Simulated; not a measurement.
**GaBGe (triplet): relaxing a cheap start**

Aim: relax a generated start of GaBGe (triplet) and see which bonds hold.

Method: UKS PBE0/def2-TZVP; program: unnamed code, Gaussian basis.

**1. Where the work starts**

3 atoms, charge 0, spin multiplicity 3.

Atoms are counted from 1 here; the program's logs count them from 0.

Bond lengths: B1–Ga2 2.059 Å, B1–Ge3 1.854 Å. Angles: Ga2–B1–Ge3 93.0°.

The start was built by rule and, where that kept it together, relaxed with GFN2-xTB. Sticks and bond lists go by distance. No spin-orbit coupling is included. 

**2. The run**

in.yaml reads:

```yaml
crystal:
  periodic: [false, false, false]
  atoms:
    - {symbol: B, position_ang: [-0.915400, -0.852260, -0.007466]}
    - {symbol: Ga, position_ang: [-0.827079, 1.204531, 0.009996]}
    - {symbol: Ge, position_ang: [0.930105, -1.029319, -0.008483]}
basis:
  gaussian: {orbitals: def2-TZVP}
magnetization: {spin_polarized: true, initial_magnetization: 2}
hamiltonian: {xc: pbe0}
relax: {f_tol: 0.004, max_steps: 80}
```

Launch:

```
$ dft run in.yaml --threads 1 --pin off --events-out ev --progress --plain --max-ram 2176MiB
```

What it wrote:

```text
Functional definition: PBE0
  name "PBE0"
  cite "Adamo & Barone, J. Chem. Phys. 110, 6158 (1999) doi:10.1063/1.478522"
  cite "Perdew, Burke & Ernzerhof, Phys. Rev. Lett. 77, 3865 (1996) doi:10.1103/PhysRevLett.77.3865"
  parent pbe
  parameter a = 0.25
  parameter kappa = 0.804
  parameter beta = 0.06672455060314922
  exchange = (1 - a)*pbe_x(kappa = kappa, mu = beta*pi^2/3) + a*exact_x
  correlation = pbe_c(beta = beta)
983 factors; their error is unknown
mean field evaluation 1: about -109547.5742 eV, gradient 3.3e1 eV
mean field evaluation 2: about -109532.3115 eV, gradient 5.0e1 eV
mean field evaluation 4: about -109553.5571 eV, gradient 4.0e0 eV
mean field evaluation 8: about -109553.6824 eV, gradient 9.9e-2 eV
mean field evaluation 16: about -109554.1455 eV, gradient 1.9e-3 eV
mean field evaluation 32: about -109553.9597 eV, gradient 2.6e0 eV
mean field -109554.14550637 eV, -4026.0405888922 hartree, gradient 8.4e-6 eV, S^2 2.015195; 4 other end points of the search recorded, 0 dependent functions left out
the calculation of the forces begins
reference -109554.14552848 eV, -4026.0405897047 hartree; 35, 33 occupied and 92, 94 virtual orbitals, 983 factors
relax step   1: F+E_penalty+E_count = -109554.14550637 eV  Δ(F+E_penalty+E_count) = +0.000e0 eV  max|allowed force component| = 1.228e0 eV/Å  Δτ_max = 0.0000 Å  (101 SCF iters, accepted)
these checks for a lower state are left out or cut short: starts, cluster_reference, orbital_swaps, neighbouring_geometries, increment
983 factors; their error is unknown
mean field -109554.19189206 eV, -4026.0422935349 hartree, gradient 6.5e-6 eV, S^2 2.016431; 0 other end points of the search recorded, 0 dependent functions left out
the calculation of the forces begins
reference -109554.19191416 eV, -4026.0422943471 hartree; 35, 33 occupied and 92, 94 virtual orbitals, 983 factors
relax step   2: F+E_penalty+E_count = -109554.19189206 eV  Δ(F+E_penalty+E_count) = -4.639e-2 eV  max|allowed force component| = 4.758e-1 eV/Å  Δτ_max = 0.0524 Å  (71 SCF iters, accepted)
these checks for a lower state are left out or cut short: starts, cluster_reference, orbital_swaps, neighbouring_geometries, increment
983 factors; their error is unknown
mean field evaluation 64: about -109554.1989 eV, gradient 1.3e-4 eV
mean field -109554.19893797 eV, -4026.0425524674 hartree, gradient 1.2e-5 eV, S^2 2.019425; 0 other end points of the search recorded, 0 dependent functions left out
the calculation of the forces begins
reference -109554.19896010 eV, -4026.0425532807 hartree; 35, 33 occupied and 92, 94 virtual orbitals, 983 factors
relax step   3: F+E_penalty+E_count = -109554.19893797 eV  Δ(F+E_penalty+E_count) = -7.046e-3 eV  max|allowed force component| = 2.543e-1 eV/Å  Δτ_max = 0.0809 Å  (75 SCF iters, accepted)
these checks for a lower state are left out or cut short: starts, cluster_reference, orbital_swaps, neighbouring_geometries, increment
983 factors; their error is unknown
mean field -109554.20519097 eV, -4026.0427822607 hartree, gradient 7.7e-6 eV, S^2 2.018313; 0 other end points of the search recorded, 0 dependent functions left out
the calculation of the forces begins
reference -109554.20521312 eV, -4026.0427830749 hartree; 35, 33 occupied and 92, 94 virtual orbitals, 983 factors
relax step   4: F+E_penalty+E_count = -109554.20519097 eV  Δ(F+E_penalty+E_count) = -6.253e-3 eV  max|allowed force component| = 2.228e-2 eV/Å  Δτ_max = 0.0341 Å  (68 SCF iters, accepted)
these checks for a lower state are left out or cut short: starts, cluster_reference, orbital_swaps, neighbouring_geometries, increment
983 factors; their error is unknown
mean field -109554.20520340 eV, -4026.0427827177 hartree, gradient 1.3e-5 eV, S^2 2.018295; 0 other end points of the search recorded, 0 dependent functions left out
the calculation of the forces begins
reference -109554.20522556 eV, -4026.0427835319 hartree; 35, 33 occupied and 92, 94 virtual orbitals, 983 factors
relax step   5: F+E_penalty+E_count = -109554.20520340 eV  Δ(F+E_penalty+E_count) = -1.244e-5 eV  max|allowed force component| = 2.183e-3 eV/Å  Δτ_max = 0.0008 Å  (59 SCF iters, accepted)
983 factors; their error is unknown
mean field evaluation 96: about -109553.7145 eV, gradient 2.1e0 eV
mean field evaluation 128: about -109554.0056 eV, gradient 1.4e0 eV
mean field -109554.20520340 eV, -4026.0427827177 hartree, gradient 1.3e-5 eV, S^2 2.018295; 5 other end points of the search recorded, 0 dependent functions left out
the calculation of the forces begins
reference -109554.20522556 eV, -4026.0427835319 hartree; 35, 33 occupied and 92, 94 virtual orbitals, 983 factors
Total energy: -109554.20522556 eV, -4026.0427835319 hartree
Atom 0 at    -0.989728    -0.901773    -0.007905 Å, force     0.002051    -0.000289    -0.000002 eV/Å
Atom 1 at    -0.742562     1.156306     0.009609 Å, force     0.000131     0.000130     0.000001 eV/Å
Atom 2 at     0.919916    -0.931581    -0.007657 Å, force    -0.002183     0.000159     0.000001 eV/Å
Dipole moment:     0.034315     0.238727     0.002033 e Å
```

Wall time 1.9 min (1 thread of Arm Neoverse V1, shared host); peak memory 0.59 GiB.

Step by step:

```csv
step,energy from step 1 (eV),largest force component (eV/Å)
1,0.0000,1.2276
2,-0.0464,0.4758
3,-0.0534,0.2543
4,-0.0597,0.0223
5,-0.0597,0.0022
```

Distances of close pairs at the start and the end, largest changes first:

```csv
bond,before (Å),after (Å),change (Å)
Ga2–Ge3,2.842,2.669,-0.173
B1–Ge3,1.854,1.910,+0.056
B1–Ga2,2.059,2.073,+0.014
```

Mulliken charges at the end point, from the report:

```csv
atom,value (e)
B1,-0.02
Ga2,0.10
Ge3,-0.08
```

At the end: Bond lengths: B1–Ga2 2.073 Å, B1–Ge3 1.910 Å, Ga2–Ge3 2.669 Å. Angles: Ga2–B1–Ge3 84.0°, B1–Ga2–Ge3 45.4°, B1–Ge3–Ga2 50.6°.

**3. Summary of results**

| quantity | value |
| --- | --- |
| steps | 5 |
| energy gained | 0.060 eV |
| shift from the start (rms) | 0.095 Å |
| total energy | -109554.2052 eV |
| dipole moment | 1.16 D |
| ⟨S²⟩ | 2.018 |

In words: By distance, Ga2–Ge3 formed. Ga2–Ge3 went from 2.842 to 2.669 Å. No vibrations were run, so this is a stationary point, not a proven minimum, and this spin need not be the ground state's.
